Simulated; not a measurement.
Geometry optimisation, DFT PBE, scalar-relativistic, plane waves, PAW.

Input file:

```yaml
crystal:
  lattice:
    - [7.398733, 0.0, 0.0]
    - [0.0, 7.398733, 0.0]
    - [0.0, 0.0, 18.473891]
  atoms:
    - { symbol: Si, position: [0.75, 0.25, 0.1542546] }
    - { symbol: Si, position: [0.0, 0.5, 0.0541304] }
    - { symbol: O, position: [0.875, 0.125, 0.2043167] }
    - { symbol: O, position: [0.625, 0.375, 0.2043167] }
    - { symbol: O, position: [0.625, 0.125, 0.1041925] }
    - { symbol: O, position: [0.875, 0.375, 0.1041925] }
    - { symbol: Si, position: [0.25, 0.75, 0.1542546] }
    - { symbol: Si, position: [0.5, 0.0, 0.0541304] }
    - { symbol: O, position: [0.375, 0.625, 0.2043167] }
    - { symbol: O, position: [0.125, 0.875, 0.2043167] }
    - { symbol: O, position: [0.125, 0.625, 0.1041925] }
    - { symbol: O, position: [0.375, 0.875, 0.1041925] }
    - { symbol: Si, position: [0.75, 0.75, 0.354503] }
    - { symbol: Si, position: [0.0, 0.0, 0.2543788] }
    - { symbol: O, position: [0.875, 0.625, 0.4045651] }
    - { symbol: O, position: [0.625, 0.875, 0.4045651] }
    - { symbol: O, position: [0.625, 0.625, 0.3044409] }
    - { symbol: O, position: [0.875, 0.875, 0.3044409] }
    - { symbol: Si, position: [0.25, 0.25, 0.354503] }
    - { symbol: Si, position: [0.5, 0.5, 0.2543788] }
    - { symbol: O, position: [0.375, 0.125, 0.4045651] }
    - { symbol: O, position: [0.125, 0.375, 0.4045651] }
    - { symbol: O, position: [0.125, 0.125, 0.3044409] }
    - { symbol: O, position: [0.375, 0.375, 0.3044409] }
    - { symbol: "N", position: [0.8187105, -0.0087054, 0.3877846] }
    - { symbol: H, position: [0.8100284, 0.0016531, 0.443539] }
basis:
  ecutwfc: 420.0
kpoints:
  mp_grid: { grid: [1, 1, 1] }
hamiltonian:
  xc: pbe
  pseudopotentials: { kind: paw, paw: { folder: soft_1 } }
scf:
  occupations: { method: fermi_dirac, width: 0.02 }
  lower_state_search: "off"
relax:
  f_tol: 0.08
  max_steps: 25
  adjacent_minimum: "off"
  constraints: [{ sites: [1, 4, 5, 7, 10, 11] }]
```

Run as:

```bash
$ dft run input.yaml --threads 1 --pin off --max-ram 3072MiB --backend cpu --events-out ev --progress --plain --runs-dir out
```

Problem. Where does it end, and by what steps?

Solution. It did not converge within its limit. Limits of this set-up: coarse k mesh, thin slab, slab without dipole correction. After 24 steps the energy has fallen by 6.489 eV; O22 moved furthest, 1.72 Å. Parted: Si13–N25 (1.96 → 2.72 Å).

```
step  energy less start (eV)  largest force component (eV/Å)  accepted
   0                  0.0000                           4.798       yes
   1                 -1.8689                           4.370       yes
   2                 -3.2173                           2.331       yes
   3                 -4.0138                           1.463       yes
   4                 -4.3122                           1.146       yes
   5                 -4.6903                           0.723       yes
   6                 -4.9913                           1.402       yes
   7                 -5.2576                           1.259       yes
   8                 -5.5755                           1.181       yes
   9                 -5.8166                           1.389       yes
  10                 -5.9456                           1.701       yes
  11                 -6.0903                           0.572       yes
  12                 -6.1720                           1.258       yes
  13                 -6.2410                           0.860       yes
  14                 -6.3034                           0.634       yes
  15                 -6.3589                           0.340       yes
  16                 -6.3963                           0.206       yes
  17                 -6.4205                           0.303       yes
  18                 -6.3737                           0.816        no
  19                 -6.4398                           0.109       yes
  20                 -6.4556                           0.180       yes
  21                 -6.4623                           0.349       yes
  22                 -6.4069                           0.719        no
  23                 -6.4802                           0.205       yes
  24                 -6.4886                           0.291       yes
```

```xyz
26
Lattice="7.3987 0.0000 0.0000 0.0000 7.3987 0.0000 0.0000 0.0000 18.4739" Properties=species:S:1:pos:R:3
Si 5.434 1.967 2.874
Si 0.000 3.699 1.000
O 6.227 1.153 4.027
O 4.398 3.034 3.528
O 4.624 0.925 1.925
O 6.474 2.775 1.925
Si 1.743 5.656 2.882
Si 3.699 0.000 1.000
O 2.518 4.825 4.045
O 0.745 6.759 3.537
O 0.925 4.624 1.925
O 2.775 6.474 1.925
Si 5.825 5.057 6.336
Si -0.246 -0.012 4.663
O 6.927 4.187 6.983
O 5.146 6.104 7.709
O 4.407 4.400 5.834
O 6.193 6.230 5.244
Si 1.938 1.478 6.394
Si 3.493 3.707 4.699
O 2.922 0.479 7.321
O 2.138 1.680 8.017
O 0.667 0.690 5.832
O 2.572 2.508 5.349
N 5.147 -0.032 7.602
H 4.881 0.330 8.545
```

Run time: 4.5 min on 1 thread of Arm Neoverse V1 (shared host), peak memory 0.7 GiB.
